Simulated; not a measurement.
**The first electron to leave Pu⁹⁺**

Aim: remove one electron from each of the outer sub-shells of Pu⁹⁺ ([Hg] 6p5) in turn, let the ion relax, and find the cheapest removal. The parent's configuration is the lowest that an earlier search found at this level.

The numbers are computed with a radial shooting solver on a logarithmic mesh, Libxc functionals (scalar-relativistic Kohn-Sham, LDA (Slater exchange, Perdew-Wang correlation), spin-polarised, spherical densities, finite nucleus; open shells are filled with parallel spins first), except any that are marked as measured or tabulated.

5 further runs of the same task are left out: 5 set aside as unsound or not needed.

## 1. What is computed

| Item | Value |
| --- | --- |
| element | plutonium (Z = 94) |
| charge | +9 |
| electrons | 85 |
| configuration | [Hg] 6p5 |
| nuclear rms radius | 5.8948 fm |

Outer shells as boxes (Hund's rule):

Pu⁹⁺
```
[Hg] core
6p [↑↓][↑↓][↑ ]
```

## 2. The parent, Pu⁹⁺

The parent was computed earlier with the same settings: E = -29515.739984 hartree. Its outer levels (eV):

```csv
level,occupation,energy (eV)
5p up,3,-364.22
5p down,3,-364.04
5d up,5,-244.51
5d down,5,-244.25
6s up,1,-171.85
6s down,1,-171.05
6p up,3,-136.90
6p down,2,-136.03
```

## 3. Remove 6p: [Hg] 6p4

Settings of this run:

```text
Z 94
configuration [Hg] 6p4
relativity scalar-relativistic
functional lda,pw
spin polarised
nucleus finite rms 5.8948 fm
c 137.035999084
```

## 4. Remove 6s: [Xe] 4f14 5d10 6s1 6p5

Input: that of step 3 with these lines changed.

```diff
@@ -1,3 +1,3 @@
 Z 94
-configuration [Hg] 6p4
+configuration [Xe] 4f14 5d10 6s1 6p5
 relativity scalar-relativistic
```

## 5. Remove 5d: [Xe] 4f14 5d9 6s2 6p5

Settings of this run:

```text
Z 94
configuration [Xe] 4f14 5d9 6s2 6p5
relativity scalar-relativistic
functional lda,pw
spin polarised
nucleus finite rms 5.8948 fm
c 137.035999084
```

## 6. Remove 5p: [Kr] 4d10 4f14 5s2 5p5 5d10 6s2 6p5

Settings of this run:

```text
Z 94
configuration [Kr] 4d10 4f14 5s2 5p5 5d10 6s2 6p5
relativity scalar-relativistic
functional lda,pw
spin polarised
nucleus finite rms 5.8948 fm
c 137.035999084
```

What does the calculation give? Wanted: for each run, case; final configuration; Δ-SCF; −ε of the level emptied.

**Answer**, as computed:

```csv
case,final configuration,Δ-SCF (eV),−ε of the level emptied (eV)
remove 6p,[Hg] 6p4,143.27,136.03
remove 6s,[Xe] 4f14 5d10 6s1 6p5,179.28,171.05
remove 5d,[Xe] 4f14 5d9 6s2 6p5,256.08,244.25
remove 5p,[Kr] 4d10 4f14 5s2 5p5 5d10 6s2 6p5,376.92,364.04
```

In words: The 6p electron leaves first, at 143.27 eV; the next cheapest, 6s, costs 179.28 eV. 6p is also the highest occupied level of the parent. NIST lists 139 eV (theoretical); its ground configuration differs from the one found lowest here for the parent and the ion. Open shells are spherical and high-spin; term and fine-structure splittings are not resolved. Spin-orbit splitting is averaged out at the scalar-relativistic level.

Time and hardware: 5 timed runs behind this needed 0.23 to 0.26 s of wall time each (median 0.25 s), on one thread (processor not recorded).
